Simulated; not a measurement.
# Cr2O3 (R-3c): which magnetic order lies lowest, part 2 of 3

Aim: at the geometry relaxed with parallel moments, start Cr2O3 (R-3c) in several magnetic orders and compare their energies.

DFT r²SCAN, scalar-relativistic, plane waves, PAW. The steps go on from the part before.

### 3 Antiferromagnetic, in the cell as typed

The input, input.yaml:

```yaml
crystal:
  lattice:
    - [2.4980048326, 1.4422237626, 4.5069451113]
    - [-2.4980048326, 1.4422237626, 4.5069451113]
    - [0.0, -2.8844475251, 4.5069451113]
  atoms:
    - { symbol: Cr, position: [0.3497256902, 0.3497256902, 0.3497256902], spin: 3.0 }
    - { symbol: Cr, position: [0.1502743098, 0.1502743098, 0.1502743098], spin: 3.0 }
    - { symbol: Cr, position: [0.6502743098, 0.6502743098, 0.6502743098], spin: -3.0 }
    - { symbol: Cr, position: [0.8497256902, 0.8497256902, 0.8497256902], spin: -3.0 }
    - { symbol: O, position: [0.551705346, 0.948294654, 0.25] }
    - { symbol: O, position: [0.25, 0.551705346, 0.948294654] }
    - { symbol: O, position: [0.948294654, 0.25, 0.551705346] }
    - { symbol: O, position: [0.448294654, 0.051705346, 0.75] }
    - { symbol: O, position: [0.75, 0.448294654, 0.051705346] }
    - { symbol: O, position: [0.051705346, 0.75, 0.448294654] }
basis:
  ecutwfc: 500
  ecutrho_ratio: 4
kpoints:
  mp_grid: { grid: [6, 6, 6] }
hamiltonian:
  xc: r2scan
scf:
  occupations: { method: gaussian, width: 0.05 }
  lower_state_search: "off"
output:
  forces: true
  stress: true
  eigenvalues: true
  populations: true
magnetization:
  spin_polarized: true
```

Run with:

```sh
$ dft run input.yaml --threads 8 --pin off --max-ram 22528MiB --backend cpu --events-out ev --progress --plain --runs-dir out
```

Log:

```text
Warning: RAYON_NUM_THREADS=8 ignored (pool sized by the plan → 8); use --threads N
Engine: dft, aarch64-unknown-linux-gnu
Pseudopotentials: kind: paw
Pseudopotential: Cr, paw, valence charge 14, recommended cutoff 500 eV (meta_gga), Cr.paw
Pseudopotential: O, paw, valence charge 6, recommended cutoff 500 eV (meta_gga), O.paw
Functional definition: r2SCAN
  parameter k0 = 0.174
  parameter k1 = 0.065
  parameter a1 = 4.9479
  exchange = r2scan_x(k0 = k0, k1 = k1, a1 = a1)
  correlation = r2scan_c
Crystal: 10 atoms, lattice volume = 97.423 Å³
Basis set: ecut = 500 eV, 2471 PW (Γ), exchange–correlation on 160×160×160 points (64 copies of the dense FFT grid, shifted against one another)
Bands: 63, of which v1, the nominal top of the filled ones, is band 46 counted from 1 (45 counted from 0)
Symmetry: 6 space group operations
Space group: R32 (ITA 155), of the structure as read, at distance tolerance 4.6e-5 Å
Magnetic group: BNS 167.106 (UNI 1336), of the structure as read, at distance tolerance 4.6e-5 Å
k-points: 32 of 216 (time reversal used)
Non-local potential: Cr, projectors of the file, l = 0: 3, l = 1: 2, l = 2: 3, l = 3: 1
Non-local potential: O, projectors of the file, l = 0: 2, l = 1: 2, l = 2: 1
PAW form: soft (Blöchl's): semilocal exchange-correlation on the pseudo side does not see the compensation charge
PAW frozen core: Cr, regenerated for the run's functional (the file was generated under x = pbe(κ = 0.804, μ = 0.2195149727645171), c = pbe(β = 0.06672455060314922))
PAW frozen core: O, regenerated for the run's functional (the file was generated under x = pbe(κ = 0.804, μ = 0.2195149727645171), c = pbe(β = 0.06672455060314922))
PAW one-centre angular grid: Cr, 590 points (default); XC on 160 Gauss nodes
PAW one-centre angular grid: O, 302 points (default); XC on 160 Gauss nodes
Initial density: superposition of atomic densities (chi_scale 0.1, normalization cell, long waves kept (reshape's long-wave potential 0.00 eV rms))
Starting moments: Σ|m| = 12 μB on 4 of 10 sites
Starting magnetic order: antiferromagnet; an inversion exchanges its spin sublattices: spin-degenerate at every k-point
Initial wavefunctions: pseudopotential atomic-orbital guess
Functional: x = r2scan, c = r2scan; τ floored in thin density (d = 2e-4 eV/Å³)
SCF iter   1: F=-16948.479519 eV  HF=-16946.750333 eV  |F-HF|=1.73e0  |Δ(HF+E_count)|=         —  Δρ=5.34e-2 (↑5.34e-2 ↓5.34e-2)  dr2=3.77e0  dr2_τ=2.54e-1  dr2_m=1.38e0  M=0.000 μB ∫|m|=11.952 μB  β_m=0.30  ethr=3.10e-3  ⟨swp⟩=5.5  Hψ=12717  notcnv=0  defer=61
Mixer restart at iter 1: flushing history
preconditioner: auto → Resta (q_TF=auto, 2.702 Å⁻¹)  ε∞=7.3  [insulator: Δε(μ)=0.784 eV  Ē_g=11.639 eV  σ=0.050 eV  W_gap=1.00  n_scr=26 (ndim 8)  ℏωp=29.1 eV  f_vac=0.000  D(μ)=0.00/eV (n_scr^D=0)  ε∞_Penn≈7.3]
spin=Collinear: Resta preconditioning applied to the charge; magnetization (m = ρ↑ − ρ↓) channel mixes plain (no charge-response kernel on spin).
spin-set hold released at iteration 1 (the charge has settled, or the pull on large starting moments outlasts its swing): the magnetisation degrees of freedom join the quasi-Newton model from the next iteration; the mixer history was flushed
SCF iter   2: F=-16950.344574 eV  HF=-16948.599357 eV  |F-HF|=1.75e0  |Δ(HF+E_count)|=    1.85e0  Δρ=3.97e-2 (↑3.97e-2 ↓3.97e-2)  dr2=1.09e0  dr2_τ=6.23e-2  dr2_m=8.96e-1  M=0.000 μB ∫|m|=12.032 μB  β_m=0.30  ethr=3.10e-3  ⟨swp⟩=2.2  Hψ=6227  notcnv=0  defer=664  κ⁻¹=1.0e0(r=1)
SCF iter   3: F=-16950.761922 eV  HF=-16950.071521 eV  |F-HF|=6.90e-1  |Δ(HF+E_count)|=    1.47e0  Δρ=2.44e-2 (↑2.44e-2 ↓2.44e-2)  dr2=3.44e-1  dr2_τ=2.82e-2  dr2_m=3.27e-1  M=0.000 μB ∫|m|=12.023 μB  β_m=0.30  ethr=1.19e-3  ⟨swp⟩=2.4  Hψ=5806  notcnv=0  defer=664  κ⁻¹=1.1e-1(r=2)
SCF iter   4: F=-16950.903138 eV  HF=-16950.874369 eV  |F-HF|=2.88e-2  |Δ(HF+E_count)|=   8.03e-1  Δρ=5.85e-3 (↑5.85e-3 ↓5.85e-3)  dr2=4.54e-2  dr2_τ=2.10e-3  dr2_m=1.06e-2  M=0.000 μB ∫|m|=11.905 μB  β_m=0.30  ethr=3.74e-4  ⟨swp⟩=2.2  Hψ=8232  notcnv=0  defer=656  κ⁻¹=2.3e-2(r=3)
SCF iter   5: F=-16950.912413 eV  HF=-16950.904621 eV  |F-HF|=7.79e-3  |Δ(HF+E_count)|=   3.03e-2  Δρ=3.41e-3 (↑3.41e-3 ↓3.41e-3)  dr2=1.07e-2  dr2_τ=3.68e-4  dr2_m=6.39e-3  M=0.000 μB ∫|m|=11.850 μB  β_m=0.30  ethr=4.94e-5  ⟨swp⟩=2.4  Hψ=7150  notcnv=0  defer=656  κ⁻¹=7.6e-4(r=4)
SCF iter   6: F=-16950.914553 eV  HF=-16950.914815 eV  |F-HF|=2.61e-4  |Δ(HF+E_count)|=   1.02e-2  Δρ=6.19e-4 (↑6.19e-4 ↓6.19e-4)  dr2=1.45e-3  dr2_τ=1.53e-5  dr2_m=8.35e-5  M=0.000 μB ∫|m|=11.786 μB  β_m=0.30  ethr=1.17e-5  ⟨swp⟩=2.0  Hψ=7010  notcnv=0  defer=656  κ⁻¹=5.2e-5(r=5)
SCF iter   7: F=-16950.914907 eV  HF=-16950.915032 eV  |F-HF|=1.24e-4  |Δ(HF+E_count)|=   2.17e-4  Δρ=4.56e-4 (↑4.56e-4 ↓4.56e-4)  dr2=5.13e-4  dr2_τ=8.46e-6  dr2_m=5.25e-5  M=0.000 μB ∫|m|=11.775 μB  β_m=0.30  ethr=1.58e-6  ⟨swp⟩=3.0  Hψ=7032  notcnv=0  defer=656  κ⁻¹=3.3e-5(r=6)
SCF iter   8: F=-16950.915012 eV  HF=-16950.914984 eV  |F-HF|=2.75e-5  |Δ(HF+E_count)|=   4.77e-5  Δρ=1.20e-4 (↑1.20e-4 ↓1.20e-4)  dr2=3.25e-5  dr2_τ=9.18e-7  dr2_m=2.72e-6  M=0.000 μB ∫|m|=11.767 μB  β_m=0.30  ethr=5.57e-7  ⟨swp⟩=2.0  Hψ=5552  notcnv=0  defer=656  κ⁻¹=3.1e-6(r=7)
SCF iter   9: F=-16950.915031 eV  HF=-16950.915016 eV  |F-HF|=1.46e-5  |Δ(HF+E_count)|=   3.24e-5  Δρ=8.64e-5 (↑8.64e-5 ↓8.64e-5)  dr2=1.40e-5  dr2_τ=4.03e-7  dr2_m=1.56e-6  M=0.000 μB ∫|m|=11.767 μB  β_m=0.30  ethr=3.54e-8  ⟨swp⟩=3.0  Hψ=6920  notcnv=0  defer=656  κ⁻¹=1.1e-6(r=8)
SCF iter  10: F=-16950.915034 eV  HF=-16950.915035 eV  |F-HF|=1.08e-6  |Δ(HF+E_count)|=   1.83e-5  Δρ=2.05e-5 (↑2.05e-5 ↓2.05e-5)  dr2=8.41e-7  dr2_τ=2.68e-8  dr2_m=1.26e-7  M=0.000 μB ∫|m|=11.768 μB  β_m=0.30  ethr=1.52e-8  ⟨swp⟩=2.0  Hψ=6320  notcnv=0  defer=656  κ⁻¹=8.4e-8(r=8)
SCF iter  11: F=-16950.915034 eV  HF=-16950.915034 eV  |F-HF|=3.35e-7  |Δ(HF+E_count)|=   1.11e-6  Δρ=1.31e-5 (↑1.31e-5 ↓1.31e-5)  dr2=3.05e-7  dr2_τ=1.05e-8  dr2_m=4.30e-8  M=0.000 μB ∫|m|=11.769 μB  β_m=0.30  ethr=9.14e-10  ⟨swp⟩=2.0  Hψ=5680  notcnv=0  defer=656  κ⁻¹=1.6e-7(r=8)
SCF iter  12: F=-16950.915034 eV  HF=-16950.915034 eV  |F-HF|=5.52e-8  |Δ(HF+E_count)|=   5.49e-7  Δρ=7.81e-6 (↑7.81e-6 ↓7.79e-6)  dr2=1.27e-7  dr2_τ=3.38e-9  dr2_m=6.70e-9  M=0.000 μB ∫|m|=11.769 μB  β_m=0.30  ethr=3.32e-10  ⟨swp⟩=2.0  Hψ=6320  notcnv=0  defer=656  κ⁻¹=1.7e-7(r=8)
SCF iter  13: F=-16950.915034 eV  HF=-16950.915034 eV  |F-HF|=3.59e-9  |Δ(HF+E_count)|=   7.25e-8  Δρ=3.92e-6 (↑3.92e-6 ↓3.92e-6)  dr2=3.14e-8  dr2_τ=8.63e-10  dr2_m=1.51e-9  M=0.000 μB ∫|m|=11.769 μB  β_m=0.30  ethr=1.09e-10  ⟨swp⟩=10.7  Hψ=14503  notcnv=0  κ⁻¹=1.5e-7(r=8)
SCF iter  14: F=-16950.915034 eV  HF=-16950.915034 eV  |F-HF|=1.17e-9  |Δ(HF+E_count)|=   1.03e-8  Δρ=1.42e-6 (↑1.42e-6 ↓1.42e-6)  dr2=4.22e-9  dr2_τ=1.30e-10  dr2_m=1.77e-10  M=0.000 μB ∫|m|=11.769 μB  ethr=3.42e-11  ⟨swp⟩=3.0  Hψ=8692  notcnv=0
SCF 1 converged in 14 iterations: F = -16950.915034 eV  dr2 = 4.22e-9
this state was not tested for a lower state beside it, because the mixer in use, unlike msr1, does not test its closes by its own steps (another_mixer; see scf.mixing.algorithm and scf.lower_state_search)
SCF converged after 14 iterations
Magnetization: 0.0000 μB (46.0000 up, 46.0000 down)
Absolute magnetization: 11.7836 μB (∫|ρ↑−ρ↓|, with the PAW one-centre terms)
Spin contamination: 5.8608 ħ² per cell (⟨S²⟩ above its minimum at these occupations)
Per-site moments (μB) at R_I (Å): [(2.366210547704908, 0.812600130973377), (2.366210547704905, 0.812600130973377), (-2.3662105558847633, 0.812600130973377), (-2.3662105558847606, 0.8126001309733771), (-0.015669046133889607, 0.812600130973377), (-0.01566904613388974, 0.812600130973377), (-0.01566904613388973, 0.812600130973377), (0.01566904775207377, 0.812600130973377), (0.01566904775207375, 0.812600130973377), (0.01566904775207414, 0.812600130973377)]
Free energy (F): -16950.915034 eV
Harris-Foulkes:  -16950.915034 eV  (|F-HF|=1.17e-9)
Internal energy: -16950.915034 eV  (E = F + TS)
E sigma→0 (E₀):  -16950.915034 eV
Fermi energy:    12.915677 eV
--- Per-component energies (eV) ---
  E_band       = -972.807096
  E_kinetic    = 2420.617894
  E_local      = -7901.379984  (includes V_loc(G=0)·N_el)
  E_nonlocal   = 610.205005
  E_hartree    = 3222.511279
  E_xc         = -987.420150
  E_vxc        = -1426.504322  (∫ρ·V_xc dr)
  E_paw        = -5775.643869  (= ΣΔE_a)
  E_vpaw       = -1209.991269  (= ΣTr[D̂ρ^β])
  E_aug_tail   = 0.006738  (compensation charges beyond the density's cutoff)
  E_vtau       = 89.219743  (kinetic-family band-sum trace: ∫τ·v_τ [+ j·A + Jᵃ·Aᵃ] dr)
  E_ewald      = -8538.530993
  E_core_change = -1.280955  (= ΣΔE_core)
  E_smearing   = -0.000000  (= −TS)
  E_closure    = -0.000000  (closes the sum)
  Σ components = -16950.915034   (vs F -16950.915034, Δ=0.00e0)
--- Forces (eV/Å), atoms counted from 1 ---
  atom   1  Cr     0.00000000    -0.00000000    -0.20754487
  atom   2  Cr     0.00000000     0.00000000     0.20754487
  atom   3  Cr    -0.00000000     0.00000000     0.20754437
  atom   4  Cr    -0.00000000    -0.00000000    -0.20754437
  atom   5  O      0.12884945     0.00000000    -0.00000000
  atom   6  O     -0.06442473     0.11158690    -0.00000000
  atom   7  O     -0.06442473    -0.11158690     0.00000000
  atom   8  O     -0.12884940    -0.00000000     0.00000000
  atom   9  O      0.06442470    -0.11158685     0.00000000
  atom  10  O      0.06442470     0.11158685    -0.00000000
  max |Σ_I F_I| component: 2.78e-17 eV/Å
--- Stress (GPa, compression-positive) ---
       -3.519874       0.000000       0.000000
        0.000000      -3.519874       0.000000
        0.000000       0.000000       1.256658
  P = ⅓ Tr σ = -1.9277 GPa (-19.277 kbar)
--- Band table (eV; the first three rows and the last of 64) ---
[... 4 lines left out ...]
--- Löwdin populations: 10 sites ---
  site symbol       q [e]    m [muB]
     0     Cr     12.6920     2.7626
     1     Cr     12.6920     2.7626
     2     Cr     12.6920    -2.7626
     3     Cr     12.6920    -2.7626
     4      O      6.7925    -0.0127
     5      O      6.7925    -0.0127
     6      O      6.7925    -0.0127
     7      O      6.7925     0.0127
     8      O      6.7925     0.0127
     9      O      6.7925     0.0127
  spilling = 0.005183 (of n_electrons = 92.000000)
```

Wall time 22 s (8 threads of Arm Neoverse V1, shared host); peak memory 1.1 GiB.

This gives: volume 9.742 Å³/atom, pressure -1.93 GPa, mesh gap 2.31 eV, moments in the atoms' spheres Cr 2.37, -2.37 μB.

In this order, neighbours among magnetic atoms: 1 of 4 parallel, 3 of 9 parallel (shell by shell, nearest first).

### 4 Antiferromagnetic, in the cell as typed

Changes to input.yaml since step 3:

```diff
@@ -7,4 +7,4 @@
     - { symbol: Cr, position: [0.3497256902, 0.3497256902, 0.3497256902], spin: 3.0 }
-    - { symbol: Cr, position: [0.1502743098, 0.1502743098, 0.1502743098], spin: 3.0 }
-    - { symbol: Cr, position: [0.6502743098, 0.6502743098, 0.6502743098], spin: -3.0 }
+    - { symbol: Cr, position: [0.1502743098, 0.1502743098, 0.1502743098], spin: -3.0 }
+    - { symbol: Cr, position: [0.6502743098, 0.6502743098, 0.6502743098], spin: 3.0 }
     - { symbol: Cr, position: [0.8497256902, 0.8497256902, 0.8497256902], spin: -3.0 }
```

Run with:

```sh
$ dft run input.yaml --threads 8 --pin off --max-ram 22528MiB --backend cpu --events-out ev --progress --plain --runs-dir out
```

Log:

```text
Warning: RAYON_NUM_THREADS=8 ignored (pool sized by the plan → 8); use --threads N
[... 10 set-up lines as earlier in the session ...]
Crystal: 10 atoms, lattice volume = 97.423 Å³
Basis set: ecut = 500 eV, 2471 PW (Γ), exchange–correlation on 160×160×160 points (64 copies of the dense FFT grid, shifted against one another)
Bands: 63, of which v1, the nominal top of the filled ones, is band 46 counted from 1 (45 counted from 0)
[... 1 set-up line as earlier in the session ...]
Space group: R-3 (ITA 148), of the structure as read, at distance tolerance 4.6e-5 Å
Magnetic group: BNS 167.107 (UNI 1337), of the structure as read, at distance tolerance 4.6e-5 Å
k-points: 40 of 216
[... 8 set-up lines as earlier in the session ...]
Starting moments: Σ|m| = 12 μB on 4 of 10 sites
Starting magnetic order: altermagnet, g-wave, bulk spin-momentum locking; spin-degenerate planes through Γ normal to [0 1 -1], [1 -1 0], [1 0 -1] of the run's lattice
[... 2 set-up lines as earlier in the session ...]
SCF iter   1: F=-16948.484958 eV  HF=-16946.388003 eV  |F-HF|=2.10e0  |Δ(HF+E_count)|=         —  Δρ=5.43e-2 (↑5.43e-2 ↓5.43e-2)  dr2=3.77e0  dr2_τ=2.60e-1  dr2_m=1.43e0  M=0.000 μB ∫|m|=11.889 μB  β_m=0.30  ethr=3.10e-3  ⟨swp⟩=5.1  Hψ=15667  notcnv=0  defer=144
Mixer restart at iter 1: flushing history
preconditioner: auto → Resta (q_TF=auto, 2.702 Å⁻¹)  ε∞=7.3  [insulator: Δε(μ)=0.852 eV  Ē_g=11.624 eV  σ=0.050 eV  W_gap=1.00  n_scr=26 (ndim 8)  ℏωp=29.1 eV  f_vac=0.000  D(μ)=0.00/eV (n_scr^D=0)  ε∞_Penn≈7.3]
spin=Collinear: Resta preconditioning applied to the charge; magnetization (m = ρ↑ − ρ↓) channel mixes plain (no charge-response kernel on spin).
spin-set hold released at iteration 1 (the charge has settled, or the pull on large starting moments outlasts its swing): the magnetisation degrees of freedom join the quasi-Newton model from the next iteration; the mixer history was flushed
SCF iter   2: F=-16950.247551 eV  HF=-16948.400190 eV  |F-HF|=1.85e0  |Δ(HF+E_count)|=    2.01e0  Δρ=3.98e-2 (↑3.98e-2 ↓3.98e-2)  dr2=1.13e0  dr2_τ=6.43e-2  dr2_m=8.89e-1  M=0.000 μB ∫|m|=11.920 μB  β_m=0.30  ethr=3.10e-3  ⟨swp⟩=2.5  Hψ=8606  notcnv=0  defer=994  κ⁻¹=1.0e0(r=1)
SCF iter   3: F=-16950.653369 eV  HF=-16949.965016 eV  |F-HF|=6.88e-1  |Δ(HF+E_count)|=    1.56e0  Δρ=2.38e-2 (↑2.38e-2 ↓2.38e-2)  dr2=3.42e-1  dr2_τ=2.79e-2  dr2_m=3.05e-1  M=0.000 μB ∫|m|=11.870 μB  β_m=0.30  ethr=1.22e-3  ⟨swp⟩=2.2  Hψ=7266  notcnv=0  defer=990  κ⁻¹=1.2e-1(r=2)
SCF iter   4: F=-16950.784209 eV  HF=-16950.755043 eV  |F-HF|=2.92e-2  |Δ(HF+E_count)|=   7.90e-1  Δρ=5.95e-3 (↑5.95e-3 ↓5.95e-3)  dr2=4.77e-2  dr2_τ=2.16e-3  dr2_m=1.07e-2  M=0.000 μB ∫|m|=11.723 μB  β_m=0.30  ethr=3.72e-4  ⟨swp⟩=2.3  Hψ=9908  notcnv=0  defer=982  κ⁻¹=2.3e-2(r=3)
SCF iter   5: F=-16950.793394 eV  HF=-16950.784986 eV  |F-HF|=8.41e-3  |Δ(HF+E_count)|=   2.99e-2  Δρ=3.51e-3 (↑3.51e-3 ↓3.51e-3)  dr2=1.14e-2  dr2_τ=3.97e-4  dr2_m=6.71e-3  M=0.000 μB ∫|m|=11.659 μB  β_m=0.30  ethr=5.18e-5  ⟨swp⟩=2.0  Hψ=8834  notcnv=0  defer=982  κ⁻¹=8.4e-4(r=4)
SCF iter   6: F=-16950.795637 eV  HF=-16950.795857 eV  |F-HF|=2.21e-4  |Δ(HF+E_count)|=   1.09e-2  Δρ=5.90e-4 (↑5.90e-4 ↓5.90e-4)  dr2=1.41e-3  dr2_τ=1.32e-5  dr2_m=6.88e-5  M=0.000 μB ∫|m|=11.594 μB  β_m=0.30  ethr=1.24e-5  ⟨swp⟩=2.0  Hψ=8436  notcnv=0  defer=982  κ⁻¹=5.2e-5(r=5)
SCF iter   7: F=-16950.795932 eV  HF=-16950.796041 eV  |F-HF|=1.09e-4  |Δ(HF+E_count)|=   1.84e-4  Δρ=4.64e-4 (↑4.63e-4 ↓4.64e-4)  dr2=5.44e-4  dr2_τ=8.74e-6  dr2_m=5.39e-5  M=0.000 μB ∫|m|=11.583 μB  β_m=0.30  ethr=1.53e-6  ⟨swp⟩=3.0  Hψ=8546  notcnv=0  defer=982  κ⁻¹=3.4e-5(r=6)
SCF iter   8: F=-16950.796027 eV  HF=-16950.795997 eV  |F-HF|=3.03e-5  |Δ(HF+E_count)|=   4.44e-5  Δρ=1.33e-4 (↑1.33e-4 ↓1.33e-4)  dr2=3.56e-5  dr2_τ=1.04e-6  dr2_m=3.46e-6  M=0.000 μB ∫|m|=11.575 μB  β_m=0.30  ethr=5.91e-7  ⟨swp⟩=2.0  Hψ=6778  notcnv=0  defer=982  κ⁻¹=1.9e-6(r=7)
SCF iter   9: F=-16950.796047 eV  HF=-16950.796035 eV  |F-HF|=1.23e-5  |Δ(HF+E_count)|=   3.81e-5  Δρ=8.21e-5 (↑8.20e-5 ↓8.21e-5)  dr2=1.34e-5  dr2_τ=3.50e-7  dr2_m=1.33e-6  M=0.000 μB ∫|m|=11.575 μB  β_m=0.30  ethr=3.87e-8  ⟨swp⟩=3.0  Hψ=8502  notcnv=0  defer=982  κ⁻¹=1.2e-6(r=8)
SCF iter  10: F=-16950.796050 eV  HF=-16950.796051 eV  |F-HF|=1.54e-6  |Δ(HF+E_count)|=   1.61e-5  Δρ=2.16e-5 (↑2.16e-5 ↓2.16e-5)  dr2=9.64e-7  dr2_τ=3.32e-8  dr2_m=1.57e-7  M=0.000 μB ∫|m|=11.576 μB  β_m=0.30  ethr=1.46e-8  ⟨swp⟩=2.0  Hψ=7738  notcnv=0  defer=982  κ⁻¹=1.1e-7(r=8)
SCF iter  11: F=-16950.796050 eV  HF=-16950.796050 eV  |F-HF|=2.46e-7  |Δ(HF+E_count)|=   1.37e-6  Δρ=1.29e-5 (↑1.29e-5 ↓1.29e-5)  dr2=3.25e-7  dr2_τ=9.66e-9  dr2_m=4.73e-8  M=0.000 μB ∫|m|=11.576 μB  β_m=0.30  ethr=1.05e-9  ⟨swp⟩=2.0  Hψ=6938  notcnv=0  defer=982  κ⁻¹=3.1e-7(r=8)
SCF iter  12: F=-16950.796050 eV  HF=-16950.796050 eV  |F-HF|=9.88e-8  |Δ(HF+E_count)|=   4.07e-7  Δρ=8.94e-6 (↑8.90e-6 ↓8.94e-6)  dr2=1.57e-7  dr2_τ=4.38e-9  dr2_m=1.19e-8  M=0.000 μB ∫|m|=11.577 μB  β_m=0.30  ethr=3.53e-10  ⟨swp⟩=2.0  Hψ=7738  notcnv=0  defer=982  κ⁻¹=1.6e-7(r=8)
SCF iter  13: F=-16950.796050 eV  HF=-16950.796050 eV  |F-HF|=2.57e-9  |Δ(HF+E_count)|=   1.33e-7  Δρ=3.49e-6 (↑3.49e-6 ↓3.49e-6)  dr2=2.35e-8  dr2_τ=7.20e-10  dr2_m=1.40e-9  M=0.000 μB ∫|m|=11.577 μB  β_m=0.30  ethr=1.09e-10  ⟨swp⟩=10.7  Hψ=20912  notcnv=0  κ⁻¹=1.4e-7(r=8)
SCF iter  14: F=-16950.796050 eV  HF=-16950.796050 eV  |F-HF|=5.52e-9  |Δ(HF+E_count)|=   7.29e-9  Δρ=1.48e-6 (↑1.48e-6 ↓1.48e-6)  dr2=5.06e-9  dr2_τ=1.48e-10  dr2_m=1.40e-10  M=0.000 μB ∫|m|=11.577 μB  ethr=2.55e-11  ⟨swp⟩=3.0  Hψ=10750  notcnv=0
SCF 1 converged in 14 iterations: F = -16950.796050 eV  dr2 = 5.06e-9
this state was not tested for a lower state beside it, because the mixer in use, unlike msr1, does not test its closes by its own steps (another_mixer; see scf.mixing.algorithm and scf.lower_state_search)
SCF converged after 14 iterations
Magnetization: 0.0000 μB (46.0000 up, 46.0000 down)
Absolute magnetization: 11.5827 μB (∫|ρ↑−ρ↓|, with the PAW one-centre terms)
Spin contamination: 5.8641 ħ² per cell (⟨S²⟩ above its minimum at these occupations)
Per-site moments (μB) at R_I (Å): [(2.344079104256732, 0.812600130973377), (-2.344079099082874, 0.812600130973377), (2.344079104256733, 0.812600130973377), (-2.3440790990828746, 0.8126001309733771), (1.188971186129468e-9, 0.812600130973377), (1.1889712951989055e-9, 0.812600130973377), (1.1889713928923736e-9, 0.812600130973377), (1.1889713481156006e-9, 0.812600130973377), (1.1889713593232072e-9, 0.812600130973377), (1.18897131666646e-9, 0.812600130973377)]
Free energy (F): -16950.796050 eV
Harris-Foulkes:  -16950.796050 eV  (|F-HF|=5.52e-9)
Internal energy: -16950.796050 eV  (E = F + TS)
E sigma→0 (E₀):  -16950.796050 eV
Fermi energy:    12.767218 eV
--- Per-component energies (eV) ---
  E_band       = -971.868620
  E_kinetic    = 2420.885568
  E_local      = -7902.295964  (includes V_loc(G=0)·N_el)
  E_nonlocal   = 610.397579
  E_hartree    = 3223.196645
  E_xc         = -987.427121
  E_vxc        = -1426.440547  (∫ρ·V_xc dr)
  E_paw        = -5775.747552  (= ΣΔE_a)
  E_vpaw       = -1209.992488  (= ΣTr[D̂ρ^β])
  E_aug_tail   = 0.006741  (compensation charges beyond the density's cutoff)
  E_vtau       = 89.181214  (kinetic-family band-sum trace: ∫τ·v_τ [+ j·A + Jᵃ·Aᵃ] dr)
  E_ewald      = -8538.530993
  E_core_change = -1.280955  (= ΣΔE_core)
  E_smearing   = -0.000000  (= −TS)
  E_closure    = -0.000000  (closes the sum)
  Σ components = -16950.796050   (vs F -16950.796050, Δ=0.00e0)
--- Forces (eV/Å), atoms counted from 1 ---
  atom   1  Cr    -0.00000000    -0.00000000    -0.46473548
  atom   2  Cr     0.00000000     0.00000000     0.46473548
  atom   3  Cr     0.00000000     0.00000000     0.46473548
  atom   4  Cr    -0.00000000    -0.00000000    -0.46473548
  atom   5  O      0.11189881    -0.00000002     0.00000002
  atom   6  O     -0.05594939     0.09690723     0.00000002
  atom   7  O     -0.05594943    -0.09690720     0.00000002
  atom   8  O     -0.11189881     0.00000002    -0.00000002
  atom   9  O      0.05594939    -0.09690723    -0.00000002
  atom  10  O      0.05594943     0.09690720    -0.00000002
  max |Σ_I F_I| component: 5.55e-17 eV/Å
--- Stress (GPa, compression-positive) ---
       -0.286346      -0.000000      -0.000000
        0.000000      -0.286346      -0.000000
       -0.000000      -0.000000      -3.951392
  P = ⅓ Tr σ = -1.5080 GPa (-15.080 kbar)
--- Band table (eV; the first three rows and the last of 80) ---
[... 4 lines left out ...]
--- Löwdin populations: 10 sites ---
  site symbol       q [e]    m [muB]
     0     Cr     12.6883     2.7324
     1     Cr     12.6883    -2.7324
     2     Cr     12.6883     2.7324
     3     Cr     12.6883    -2.7324
     4      O      6.7949     0.0000
     5      O      6.7949     0.0000
     6      O      6.7949     0.0000
     7      O      6.7949     0.0000
     8      O      6.7949     0.0000
     9      O      6.7949     0.0000
  spilling = 0.005190 (of n_electrons = 92.000000)
```

It took 17 s on 8 threads of Arm Neoverse V1, shared host; peak memory 1.2 GiB.

This gives: volume 9.742 Å³/atom, pressure -1.51 GPa, gap on the mesh 2.37 eV, moments in the atoms' spheres Cr 2.34, -2.34 μB.

In this order, neighbours among magnetic atoms: 3 of 4 parallel, 0 of 9 parallel (shell by shell, nearest first).

(Continued in part 3 of 3.)
